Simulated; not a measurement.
# CaWO4 (C2/c): from the listed cell to zero pressure, part 2 of 4

Aim: the volume at which the pressure of CaWO4 (C2/c) vanishes.

DFT r²SCAN, scalar-relativistic, plane waves, PAW. The steps go on from the part before.

### 3 Another level, run 2

Input file input.yaml:

```yaml
crystal:
  lattice:
    - [3.7430112943, -5.7526651194, -0.0442058354]
    - [3.7430112943, 5.7526651194, -0.0442058354]
    - [-3.6894125422, 0.0, 3.8078770057]
  atoms:
    - { symbol: Ca, position: [0.6251967212, 0.3748032788, 0.75] }
    - { symbol: Ca, position: [0.3748032788, 0.6251967212, 0.25] }
    - { symbol: W, position: [0.1243765573, 0.8756234427, 0.75] }
    - { symbol: W, position: [0.8756234427, 0.1243765573, 0.25] }
    - { symbol: O, position: [0.9384782231, 0.3588248337, 0.1562473031] }
    - { symbol: O, position: [0.6411751663, 0.0615217769, 0.3437526969] }
    - { symbol: O, position: [0.0615217769, 0.6411751663, 0.8437526969] }
    - { symbol: O, position: [0.3588248337, 0.9384782231, 0.6562473031] }
    - { symbol: O, position: [0.2815612382, 0.2027377371, 0.1409930481] }
    - { symbol: O, position: [0.7972622629, 0.7184387618, 0.3590069519] }
    - { symbol: O, position: [0.7184387618, 0.7972622629, 0.8590069519] }
    - { symbol: O, position: [0.2027377371, 0.2815612382, 0.6409930481] }
basis:
  ecutwfc: 500
  ecutrho_ratio: 4
kpoints:
  mp_grid: { grid: [4, 4, 6] }
hamiltonian:
  xc: r2scan
scf:
  occupations: { method: gaussian, width: 0.05 }
output:
  forces: true
  stress: true
  eigenvalues: true
relax:
  f_tol: 0.02
  max_steps: 40
  cell: { stress_tol: 0.2, fix: [volume] }
```

Launch:

```sh
$ dft run input.yaml --threads 8 --pin off --max-ram 22528MiB --backend cpu --events-out ev --progress --plain --runs-dir out
```

The program printed:

```text
Warning: RAYON_NUM_THREADS=8 ignored (pool sized by the plan → 8); use --threads N
Engine: dft, x86_64-unknown-linux-gnu
Pseudopotentials: kind: paw
Pseudopotential: Ca, paw, valence charge 10, recommended cutoff 500 eV (meta_gga), Ca.paw
Pseudopotential: W, paw, valence charge 14, recommended cutoff 500 eV (meta_gga), W.paw
Pseudopotential: O, paw, valence charge 6, recommended cutoff 500 eV (meta_gga), O.paw
Functional definition: r2SCAN
  parameter k0 = 0.174
  parameter k1 = 0.065
  parameter a1 = 4.9479
  exchange = r2scan_x(k0 = k0, k1 = k1, a1 = a1)
  correlation = r2scan_c
Crystal: 12 atoms, lattice volume = 162.108 Å³
Basis set: ecut = 500 eV, 4117 PW (Γ), exchange–correlation on 216×216×160 points (64 copies of the dense FFT grid, shifted against one another)
Bands: 60, of which v1, the nominal top of the filled ones, is band 48 counted from 1 (47 counted from 0)
Symmetry: 4 space group operations
Space group: C2/c (ITA 15), of the structure as read, at distance tolerance 5.5e-5 Å
k-points: 34 of 96
Non-local potential: Ca, projectors of the file, l = 0: 3, l = 1: 2, l = 2: 2
Non-local potential: W, projectors of the file, l = 0: 3, l = 1: 2, l = 2: 2, l = 3: 1
Non-local potential: O, projectors of the file, l = 0: 2, l = 1: 2, l = 2: 1
PAW form: soft (Blöchl's): semilocal exchange-correlation on the pseudo side does not see the compensation charge
PAW frozen core: Ca, regenerated for the run's functional (the file was generated under x = pbe(κ = 0.804, μ = 0.2195149727645171), c = pbe(β = 0.06672455060314922))
PAW frozen core: W, regenerated for the run's functional (the file was generated under x = pbe(κ = 0.804, μ = 0.2195149727645171), c = pbe(β = 0.06672455060314922))
PAW frozen core: O, regenerated for the run's functional (the file was generated under x = pbe(κ = 0.804, μ = 0.2195149727645171), c = pbe(β = 0.06672455060314922))
PAW one-centre angular grid: Ca, 302 points (default); XC on 160 Gauss nodes
PAW one-centre angular grid: W, 590 points (default); XC on 160 Gauss nodes
PAW one-centre angular grid: O, 302 points (default); XC on 160 Gauss nodes
Initial density: superposition of atomic densities (neutral atoms: chi_scale 0, normalization atom), corrected by the library's trained network
Initial wavefunctions: pseudopotential atomic-orbital guess
Functional: x = r2scan, c = r2scan; τ floored in thin density (d = 2e-4 eV/Å³)
SCF iter   1: F=—  HF=-29000.087018 eV  |F-HF|=—  |Δ(HF+E_count)|=         —  Δρ=9.46e-3  dr2=1.90e-1  dr2_τ=7.41e-1  ethr=1.77e-3  ⟨swp⟩=7.7  Hψ=8925  notcnv=0  defer=37
preconditioner: auto → Resta (q_TF=auto, 2.500 Å⁻¹)  ε∞=4.0  [insulator: Δε(μ)=4.680 eV  Ē_g=14.732 eV  σ=0.050 eV  W_gap=1.00  n_scr=36 (ndim 8)  ℏωp=25.4 eV  f_vac=0.044  D(μ)=0.00/eV (n_scr^D=0)  ε∞_Penn≈4.0]
SCF iter   2: F=—  HF=-29000.240692 eV  |F-HF|=—  |Δ(HF+E_count)|=   1.54e-1  Δρ=5.33e-3  dr2=1.68e-2  dr2_τ=1.35e-2  ethr=1.98e-4  ⟨swp⟩=2.0  Hψ=3567  notcnv=0  defer=272
SCF iter   3: F=—  HF=-29000.240528 eV  |F-HF|=—  |Δ(HF+E_count)|=   1.65e-4  Δρ=2.43e-3  dr2=5.92e-3  dr2_τ=4.97e-4  ethr=1.75e-5  ⟨swp⟩=2.9  Hψ=3533  notcnv=0  defer=272
SCF iter   4: F=—  HF=-29000.239927 eV  |F-HF|=—  |Δ(HF+E_count)|=   6.01e-4  Δρ=4.42e-4  dr2=1.71e-4  dr2_τ=3.93e-5  ethr=6.16e-6  ⟨swp⟩=2.2  Hψ=3011  notcnv=0  defer=272
SCF iter   5: F=—  HF=-29000.239994 eV  |F-HF|=—  |Δ(HF+E_count)|=   6.77e-5  Δρ=9.11e-5  dr2=1.31e-5  dr2_τ=1.45e-6  ethr=1.78e-7  ⟨swp⟩=2.9  Hψ=3842  notcnv=0  defer=272
SCF iter   6: F=—  HF=-29000.239860 eV  |F-HF|=—  |Δ(HF+E_count)|=   1.34e-4  Δρ=2.18e-5  dr2=7.22e-7  dr2_τ=8.35e-8  ethr=1.36e-8  ⟨swp⟩=2.3  Hψ=3013  notcnv=0  defer=272
SCF iter   7: F=—  HF=-29000.239860 eV  |F-HF|=—  |Δ(HF+E_count)|=   2.63e-7  Δρ=1.97e-5  dr2=6.08e-7  dr2_τ=6.70e-8  ethr=1.04e-10  ⟨swp⟩=12.9  Hψ=11032  notcnv=0
SCF iter   8: F=-29000.239860 eV  HF=-29000.239860 eV  |F-HF|=1.87e-9  |Δ(HF+E_count)|=   9.06e-8  Δρ=2.66e-6  dr2=1.34e-8  dr2_τ=8.61e-10  ethr=1.04e-10  ⟨swp⟩=3.9  Hψ=7204  notcnv=0
SCF 1 converged in 8 iterations: F = -29000.239860 eV  dr2 = 1.34e-8
relax step   1: F+E_penalty+E_count = -29000.23986019 eV  Δ(F+E_penalty+E_count) = +0.000e0 eV  max|allowed force component| = 3.767e-1 eV/Å  Δτ_max = 0.0000 Å  P = -4.870 GPa  Ω = 162.108 Å³  fix = [volume]  reactions: volume -4.870 GPa  (8 SCF iters, dr2 threshold 1.00e-7 eV, accepted)
Basis set: ecut = 500 eV, 4125 PW (Γ), exchange–correlation on 216×216×160 points (64 copies of the dense FFT grid, shifted against one another)
Initial density: handed on by an earlier stage of this run
Initial wavefunctions: those handed on with the density
iter 1 solved again at ethr=8.25e-6 eV; its pass at ethr=3.10e-3 eV (dr2=7.92e-3 eV) is discarded
SCF iter   1: F=—  HF=-29000.249912 eV  |F-HF|=—  |Δ(HF+E_count)|=         —  Δρ=2.04e-3  dr2=8.49e-3  dr2_τ=1.06e-1  ethr=8.25e-6  ⟨swp⟩=2.4  Hψ=8868  notcnv=0
preconditioner: auto → Resta (q_TF=auto, 2.500 Å⁻¹)  ε∞=4.0  [insulator: Δε(μ)=4.607 eV  Ē_g=14.725 eV  σ=0.050 eV  W_gap=1.00  n_scr=36 (ndim 8)  ℏωp=25.4 eV  f_vac=0.046  D(μ)=0.00/eV (n_scr^D=0)  ε∞_Penn≈4.0]
SCF iter   2: F=—  HF=-29000.256409 eV  |F-HF|=—  |Δ(HF+E_count)|=   6.50e-3  Δρ=9.70e-4  dr2=1.65e-3  dr2_τ=1.38e-4  ethr=8.25e-6  ⟨swp⟩=2.1  Hψ=3540  notcnv=0
SCF iter   3: F=—  HF=-29000.256123 eV  |F-HF|=—  |Δ(HF+E_count)|=   2.86e-4  Δρ=3.47e-4  dr2=1.62e-4  dr2_τ=3.95e-5  ethr=1.71e-6  ⟨swp⟩=2.0  Hψ=2856  notcnv=0
SCF iter   4: F=—  HF=-29000.256000 eV  |F-HF|=—  |Δ(HF+E_count)|=   1.22e-4  Δρ=1.80e-4  dr2=4.83e-5  dr2_τ=8.09e-6  ethr=1.69e-7  ⟨swp⟩=2.0  Hψ=3087  notcnv=0
SCF iter   5: F=—  HF=-29000.255999 eV  |F-HF|=—  |Δ(HF+E_count)|=   1.28e-6  Δρ=4.77e-5  dr2=3.18e-6  dr2_τ=3.50e-7  ethr=5.03e-8  ⟨swp⟩=2.0  Hψ=2798  notcnv=0
SCF iter   6: F=-29000.256001 eV  HF=-29000.256000 eV  |F-HF|=9.53e-8  |Δ(HF+E_count)|=   1.38e-6  Δρ=1.04e-5  dr2=1.58e-7  dr2_τ=1.28e-8  ethr=1.25e-9  ⟨swp⟩=9.2  Hψ=9487  notcnv=0
SCF 2 converged in 6 iterations: F = -29000.256001 eV  dr2 = 1.58e-7
relax step   2: F+E_penalty+E_count = -29000.25600057 eV  Δ(F+E_penalty+E_count) = -1.614e-2 eV  max|allowed force component| = 4.852e-2 eV/Å  Δτ_max = 0.0187 Å  P = -2.984 GPa  Ω = 162.108 Å³  fix = [volume]  reactions: volume -2.984 GPa  (6 SCF iters, dr2 threshold 1.20e-6 eV, accepted)
Basis set: ecut = 500 eV, 4129 PW (Γ), exchange–correlation on 216×216×160 points (64 copies of the dense FFT grid, shifted against one another)
iter 1 solved again at ethr=1.72e-6 eV; its pass at ethr=3.10e-3 eV (dr2=1.65e-3 eV) is discarded
SCF iter   1: F=—  HF=-29000.255834 eV  |F-HF|=—  |Δ(HF+E_count)|=         —  Δρ=1.34e-3  dr2=1.84e-3  dr2_τ=7.44e-2  ethr=1.72e-6  ⟨swp⟩=2.4  Hψ=8819  notcnv=0
preconditioner: auto → Resta (q_TF=auto, 2.500 Å⁻¹)  ε∞=4.0  [insulator: Δε(μ)=4.629 eV  Ē_g=14.727 eV  σ=0.050 eV  W_gap=1.00  n_scr=36 (ndim 8)  ℏωp=25.4 eV  f_vac=0.045  D(μ)=0.00/eV (n_scr^D=0)  ε∞_Penn≈4.0]
SCF iter   2: F=—  HF=-29000.258713 eV  |F-HF|=—  |Δ(HF+E_count)|=   2.88e-3  Δρ=7.85e-4  dr2=7.72e-4  dr2_τ=6.86e-5  ethr=1.72e-6  ⟨swp⟩=2.0  Hψ=4000  notcnv=0
SCF iter   3: F=—  HF=-29000.258664 eV  |F-HF|=—  |Δ(HF+E_count)|=   4.94e-5  Δρ=4.41e-4  dr2=3.01e-4  dr2_τ=5.38e-5  ethr=8.05e-7  ⟨swp⟩=2.0  Hψ=2973  notcnv=0
SCF iter   4: F=—  HF=-29000.258631 eV  |F-HF|=—  |Δ(HF+E_count)|=   3.32e-5  Δρ=1.33e-4  dr2=1.53e-5  dr2_τ=3.37e-6  ethr=3.14e-7  ⟨swp⟩=2.0  Hψ=2931  notcnv=0
SCF iter   5: F=—  HF=-29000.258499 eV  |F-HF|=—  |Δ(HF+E_count)|=   1.32e-4  Δρ=7.34e-5  dr2=4.50e-6  dr2_τ=5.01e-7  ethr=1.60e-8  ⟨swp⟩=2.1  Hψ=2812  notcnv=0
SCF iter   6: F=—  HF=-29000.258503 eV  |F-HF|=—  |Δ(HF+E_count)|=   3.85e-6  Δρ=1.36e-5  dr2=1.68e-7  dr2_τ=2.68e-8  ethr=4.69e-9  ⟨swp⟩=2.0  Hψ=3128  notcnv=0
SCF iter   7: F=-29000.258503 eV  HF=-29000.258503 eV  |F-HF|=3.91e-8  |Δ(HF+E_count)|=   4.26e-8  Δρ=6.42e-6  dr2=6.36e-8  dr2_τ=8.30e-9  ethr=1.53e-10  ⟨swp⟩=6.6  Hψ=8178  notcnv=0
SCF 3 converged in 7 iterations: F = -29000.258503 eV  dr2 = 6.36e-8
relax step   3: F+E_penalty+E_count = -29000.25850297 eV  Δ(F+E_penalty+E_count) = -2.502e-3 eV  max|allowed force component| = 1.327e-2 eV/Å  Δτ_max = 0.0147 Å  P = -2.943 GPa  Ω = 162.108 Å³  fix = [volume]  reactions: volume -2.943 GPa  (7 SCF iters, dr2 threshold 1.47e-7 eV, accepted)
Initial wavefunctions: pseudopotential atomic-orbital guess (no wavefunctions were taken with the density)
iter 1 solved again at ethr=9.25e-8 eV; its pass at ethr=3.10e-3 eV (dr2=8.88e-5 eV) is discarded
SCF iter   1: F=—  HF=-29000.258621 eV  |F-HF|=—  |Δ(HF+E_count)|=         —  Δρ=3.51e-5  dr2=1.19e-7  dr2_τ=9.08e-8  ethr=9.25e-8  ⟨swp⟩=3.3  Hψ=14680  notcnv=0
preconditioner: auto → Resta (q_TF=auto, 2.500 Å⁻¹)  ε∞=4.0  [insulator: Δε(μ)=4.629 eV  Ē_g=14.731 eV  σ=0.050 eV  W_gap=1.00  n_scr=36 (ndim 8)  ℏωp=25.4 eV  f_vac=0.045  D(μ)=0.00/eV (n_scr^D=0)  ε∞_Penn≈4.0]
SCF iter   2: F=—  HF=-29000.258494 eV  |F-HF|=—  |Δ(HF+E_count)|=   1.28e-4  Δρ=1.77e-5  dr2=2.62e-8  dr2_τ=2.89e-7  ethr=1.24e-10  ⟨swp⟩=3.2  Hψ=4193  notcnv=0
SCF iter   3: F=—  HF=-29000.258494 eV  |F-HF|=—  |Δ(HF+E_count)|=   7.63e-7  Δρ=8.27e-6  dr2=5.78e-9  dr2_τ=6.29e-8  ethr=2.73e-11  ⟨swp⟩=2.0  Hψ=3040  notcnv=0
SCF iter   4: F=-29000.258495 eV  HF=-29000.258495 eV  |F-HF|=6.55e-11  |Δ(HF+E_count)|=   2.17e-7  Δρ=3.75e-7  dr2=1.96e-10  dr2_τ=2.67e-11  ethr=2.00e-12  ⟨swp⟩=7.2  Hψ=7824  notcnv=0
SCF 4 converged in 4 iterations: F = -29000.258495 eV  dr2 = 1.96e-10
relax step   4: F+E_penalty+E_count = -29000.25849451 eV  Δ(F+E_penalty+E_count) = +8.459e-6 eV  max|allowed force component| = 1.322e-2 eV/Å  Δτ_max = 0.0000 Å  P = -2.942 GPa  Ω = 162.108 Å³  fix = [volume]  reactions: volume -2.942 GPa  stress off target by 9.88e-2 GPa on what of the cell is left free  SCF on the basis re-selected at this cell (its energy is not comparable with the rows above)  (4 SCF iters)
basis re-selected at this cell: Δ(F+E_penalty+E_count) = +8.459e-6 eV, ΔP = +0.001 GPa vs the last step (what re-selecting the basis moved, of the pressure what is left beyond the Pulay correction that the steps carried, after the strain that the cell walked since its last selection, with what the two solves' SCF thresholds leave and, on support functions, any second-order correction that the steps lacked; it is no measure of the basis error at this ecutwfc). This SCF's stress stands 9.88e-2 GPa from its target on what of the cell is left free (relax.cell.stress_tol is 2.00e-1 GPa) and its largest allowed force component is 1.32e-2 eV/Å (relax.f_tol is 2.00e-2 eV/Å): within both
SCF converged after 4 iterations
Free energy (F): -29000.258495 eV
Harris-Foulkes:  -29000.258495 eV  (|F-HF|=6.55e-11)
Internal energy: -29000.258495 eV  (E = F + TS)
E sigma→0 (E₀):  -29000.258495 eV
Fermi energy:    8.724125 eV
--- Per-component energies (eV) ---
  E_band       = -929.919589
  E_kinetic    = 2856.198269
  E_local      = -6578.666355  (includes V_loc(G=0)·N_el)
  E_nonlocal   = 504.458639
  E_hartree    = 2306.548346
  E_xc         = -1356.117503
  E_vxc        = -1750.402203  (∫ρ·V_xc dr)
  E_paw        = -20191.191611  (= ΣΔE_a)
  E_vpaw       = -680.502700  (= ΣTr[D̂ρ^β])
  E_aug_tail   = 0.008272  (compensation charges beyond the density's cutoff)
  E_vtau       = 105.889838  (kinetic-family band-sum trace: ∫τ·v_τ [+ j·A + Jᵃ·Aᵃ] dr)
  E_ewald      = -6539.623796
  E_core_change = -1.872755  (= ΣΔE_core)
  E_smearing   = -0.000000  (= −TS)
  E_closure    = 0.000000  (closes the sum)
  Σ components = -29000.258495   (vs F -29000.258495, Δ=0.00e0)
--- Forces (eV/Å), atoms counted from 1 ---
  atom   1  Ca     0.00000000    -0.00046935     0.00000000
  atom   2  Ca     0.00000000     0.00046935     0.00000000
  atom   3  W      0.00000000    -0.00078309     0.00000000
  atom   4  W      0.00000000     0.00078309     0.00000000
  atom   5  O      0.01322396     0.00439994     0.00413454
  atom   6  O     -0.01322396     0.00439994    -0.00413454
  atom   7  O     -0.01322396    -0.00439994    -0.00413454
  atom   8  O      0.01322396    -0.00439994     0.00413454
  atom   9  O      0.00169659     0.00493784     0.00625752
  atom  10  O     -0.00169659     0.00493784    -0.00625752
  atom  11  O     -0.00169659    -0.00493784    -0.00625752
  atom  12  O      0.00169659    -0.00493784     0.00625752
  max |Σ_I F_I| component: 1.73e-18 eV/Å
--- Stress (GPa, compression-positive) ---
       -2.847204       0.000000       0.001146
        0.000000      -2.937398      -0.000000
        0.001185      -0.000000      -3.040517
  P = ⅓ Tr σ = -2.9417 GPa (-29.417 kbar)
--- Band table (eV; the first three rows and the last of 34) ---
  k-point 0: bands = ["-68.9010", "-68.9004", "-32.7749", "-32.7625", "-32.6799", "-32.6754", "-32.6722", "-32.6697", "-32.6666", "-32.6560", "-13.1785", "-13.0412", "-13.0378", "-13.0367", "-13.0344", "-12.8789", "-11.7577", "-10.8143", "-10.6577", "-10.5474", "-10.5238", "-10.5176", "-10.4157", "-10.4055", "1.8472", "2.2010", "2.2012", "2.2050", "2.3255", "2.6259", "2.9398", "3.3074", "3.3155", "3.3915", "3.4592", "3.7180", "4.5747", "4.5853", "4.8136", "5.1626", "5.2752", "5.2828", "5.3119", "5.3219", "5.7372", "6.0884", "6.3978", "6.4095", "11.0387", "11.5016", "11.7428", "11.7831", "12.8993", "13.1014", "13.1304", "13.5605", "13.5762", "13.6117", "14.0508", "14.4828"]
  k-point 1: bands = ["-68.9010", "-68.9004", "-32.7765", "-32.7638", "-32.6801", "-32.6761", "-32.6715", "-32.6683", "-32.6645", "-32.6565", "-13.1820", "-13.0798", "-13.0623", "-13.0425", "-13.0172", "-12.8753", "-11.5776", "-10.8753", "-10.6228", "-10.6073", "-10.5903", "-10.4629", "-10.4522", "-10.4108", "1.8959", "2.0056", "2.1933", "2.4205", "2.5285", "2.7146", "2.8922", "3.2101", "3.2127", "3.3885", "3.4327", "3.7975", "4.4233", "4.6446", "4.7361", "5.1436", "5.2891", "5.3284", "5.3673", "5.4003", "5.8343", "6.0242", "6.1589", "6.3305", "11.1344", "11.5665", "11.6662", "11.8708", "12.9720", "13.0490", "13.3538", "13.3683", "13.5548", "13.7949", "14.3408", "14.5380"]
  k-point 2: bands = ["-68.9009", "-68.9005", "-32.7757", "-32.7659", "-32.6801", "-32.6777", "-32.6709", "-32.6656", "-32.6635", "-32.6581", "-13.1759", "-13.1103", "-13.0982", "-13.0457", "-12.9661", "-12.8821", "-11.2723", "-11.0547", "-10.7785", "-10.6096", "-10.6054", "-10.4853", "-10.4131", "-10.3885", "1.9454", "2.1322", "2.1790", "2.4416", "2.6091", "2.7291", "3.0175", "3.1992", "3.3064", "3.3136", "3.4380", "3.8079", "4.5149", "4.6165", "4.6512", "5.0116", "5.2191", "5.3282", "5.4135", "5.5976", "5.6688", "5.9061", "6.0222", "6.1532", "11.2374", "11.4413", "11.7172", "11.8976", "12.7449", "13.0401", "13.3379", "13.6006", "13.8767", "14.0757", "14.4711", "14.6330"]
  k-point 33: bands = ["-68.9007", "-68.9007", "-32.7701", "-32.7701", "-32.6775", "-32.6775", "-32.6717", "-32.6717", "-32.6596", "-32.6596", "-13.1499", "-13.1499", "-13.0623", "-13.0623", "-12.9135", "-12.9135", "-11.1760", "-11.1760", "-10.7236", "-10.7236", "-10.5554", "-10.5554", "-10.3708", "-10.3708", "2.0186", "2.0186", "2.3174", "2.3174", "2.7693", "2.7693", "3.0919", "3.0919", "3.3925", "3.3925", "3.6637", "3.6637", "4.4481", "4.4481", "4.8518", "4.8518", "5.2578", "5.2578", "5.4124", "5.4124", "5.8860", "5.8860", "5.9823", "5.9823", "11.2739", "11.2739", "11.8345", "11.8345", "13.0087", "13.0087", "13.3241", "13.3241", "13.9071", "13.9071", "14.6056", "14.6056"]
--- Relaxed structure (3 steps of the walk, 3 accepted, 1 SCFs on fresh bases) ---
  F+E_penalty+E_count = -29000.25849451 eV   max|allowed force component| = 1.322e-2 eV/Å   (the final SCF, on the basis selected at the relaxed cell)
  cell:  # Å, volume = 162.1082 Å³
    - [3.7455747665141024, -5.760204660773722, -0.0465242785150205]
    - [3.7455747665141024, 5.760204660773722, -0.046524278515020494]
    - [-3.6943591603773047, 1.728327249279425e-18, 3.802692284290066]
  atoms:
    - { symbol: Ca, position: [0.6250607082854829, 0.37493929171451673, 0.7499999999999999] }
    - { symbol: Ca, position: [0.3749392917145168, 0.6250607082854831, 0.24999999999999997] }
    - { symbol: W, position: [0.12461513883797878, 0.8753848611620211, 0.7499999999999999] }
    - { symbol: W, position: [0.8753848611620212, 0.12461513883797881, 0.24999999999999997] }
    - { symbol: O, position: [0.9382007915480605, 0.3575585218685752, 0.15676996414143693] }
    - { symbol: O, position: [0.6424414781314248, 0.06179920845193948, 0.3432300358585631] }
    - { symbol: O, position: [0.061799208451939425, 0.6424414781314247, 0.843230035858563] }
    - { symbol: O, position: [0.35755852186857523, 0.9382007915480604, 0.656769964141437] }
    - { symbol: O, position: [0.2810590942043125, 0.20091302109127504, 0.1392929241637715] }
    - { symbol: O, position: [0.7990869789087248, 0.7189409057956874, 0.36070707583622835] }
    - { symbol: O, position: [0.7189409057956874, 0.7990869789087248, 0.8607070758362282] }
    - { symbol: O, position: [0.2009130210912751, 0.2810590942043125, 0.6392929241637715] }
```

It took 23 s on 8 threads of AMD EPYC 7R13 (Zen 3), shared host; peak memory 1.5 GiB.

Relaxation path:

```csv
step,energy from step 1 (meV/atom),largest force component (eV/Å),pressure (GPa),volume (Å³/atom)
1,0.0,0.377,-4.87,13.509
2,-1.3,0.049,-2.98,13.509
3,-1.6,0.013,-2.94,13.509
4,-1.6,0.013,-2.94,13.509
```

Step 1 is the start. Step 4 repeats the geometry before it on a plane-wave basis chosen anew for the final cell, which leaves the energy as it was. The run keeps the 4 symmetry operations that it found, so it can't reach a distortion that breaks them.

In short: volume 13.509 Å³/atom, pressure -2.94 GPa, gap on the mesh 4.63 eV.

(Continued in part 3 of 4.)
